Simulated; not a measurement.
# GeH₃− (triplet): trial inputs and their diagnosis at distance Ge1–H4 = 1.687 Å

2 inputs are run for GeH₃− (triplet) as typed; the log has to tell whether the result can be used and what must change.

Method: the settings change from run to run; program: unnamed code, Gaussian basis.

**1. The geometry**

The geometry derives from a PBE0/def2-TZVPD stationary point (not a proven minimum). One bond is set to the value named and the two fragments are kept rigid. No spin-orbit coupling is included. The filled d shell of Ge counts as core when cores are frozen.

4 atoms, charge -1, spin multiplicity 3.

Atoms are counted from 1 here; the program's logs count them from 0.

Bond lengths: Ge1–H2 1.687 Å, Ge1–H3 1.687 Å, Ge1–H4 1.687 Å. Angles: H2–Ge1–H3 120.0°, H2–Ge1–H4 120.0°, H3–Ge1–H4 120.0°.

**2. Attempt 1**

Input file in.yaml:

```yaml
crystal:
  periodic: [false, false, false]
  atoms:
    - {symbol: Ge, position_ang: [0.000000, 0.000000, 0.000000]}
    - {symbol: H, position_ang: [1.685905, 0.046488, -0.006500]}
    - {symbol: H, position_ang: [-0.883179, 1.436779, 0.011900]}
    - {symbol: H, position_ang: [-0.802727, -1.483267, -0.005400]}
basis:
  gaussian: {orbitals: 6-31G, point_charges: [{charge: -1.00, position_ang: [5.294, -0.181, -0.880]}]}
total_charge: -1
magnetization: {spin_polarized: false, initial_magnetization: 2}
correlation: {method: sc_nevpt2, electrons: valence, active_space: {window: {electrons: 4, orbitals: 3}, states: [{multiplicity: 3, weights: [1, 1, 0.5, 1]}], root: 1}}
```

Run with:

```console
dft run in.yaml --threads 1 --pin off --events-out ev --progress --plain --max-ram 2393MiB
```

The log of the run:

```text
Functional definition: HF
  name "HF"
  cite "Fock, Z. Phys. 61, 126 (1930) doi:10.1007/BF01340294"
  parent pbe
  exchange = exact_x
  correlation = 0
592 factors; integrals over basis functions are off by at most 4.1e-8 eV
mean field evaluation 1: about -56504.0369 eV, gradient 9.6e0 eV
mean field evaluation 2: about -56504.0700 eV, gradient 9.6e0 eV
mean field evaluation 4: about -56504.5444 eV, gradient 8.9e-1 eV
mean field evaluation 8: about -56504.5539 eV, gradient 2.3e-1 eV
mean field -56504.55480858 eV, -2076.5040890525 hartree, gradient 2.2e-6 eV, S^2 2.000000; 0 other end points of the search recorded, 0 dependent functions left out
reference -56504.55480858 eV, -2076.5040890525 hartree; 19, 17 occupied and 16, 18 virtual orbitals, 592 factors
Error: 4 states are sought, and the space of determinants holds 3 states of this symmetry and spin
```

It took 0.36 s on 1 thread of Arm Neoverse V2, shared host.

What is wrong: The run stopped with an error. It says: «4 states are sought, and the space of determinants holds 3 states of this symmetry and spin». Cure: ask for fewer states or enlarge the space.

**3. Attempt 2**

Input file in.yaml:

```yaml
crystal:
  periodic: [false, false, false]
  atoms:
    - {symbol: Ge, position_ang: [0.000000, 0.000000, 0.000000]}
    - {symbol: H, position_ang: [1.685905, 0.046488, -0.006500]}
    - {symbol: H, position_ang: [-0.883179, 1.436779, 0.011900]}
    - {symbol: H, position_ang: [-0.802727, -1.483267, -0.005400]}
basis:
  gaussian: {orbitals: aug-cc-pVDZ}
total_charge: -1
magnetization: {spin_polarized: false, initial_magnetization: 3}
correlation: {method: ccsd, electrons: valence}
scf: {lower_state_search: full}
```

Same command.

The log of the run:

```text
Error: a molecule whose nuclei and cores have a total charge of 35 cannot have a net charge of -1 together with 3 unpaired electrons
```

Wall time 0.03 s (1 thread of Arm Neoverse V2, shared host).

What is wrong: The run was refused. The number of unpaired electrons doesn't fit the electron count. To mend it, make charge and initial_magnetization agree.

**4. Summary**

```tsv
attempt	level	ended	cause	time
1	NEVPT2(4,3)/6-31G	stopped by an error	4 states are sought, and the space of determinants holds 3 states of this symmetry and spin	0.36 s
2	CCSD on ROHF/aug-cc-pVDZ	refused	the number of unpaired electrons doesn't fit the electron count	0.03 s
```

1 stopped by an error, 1 refused.
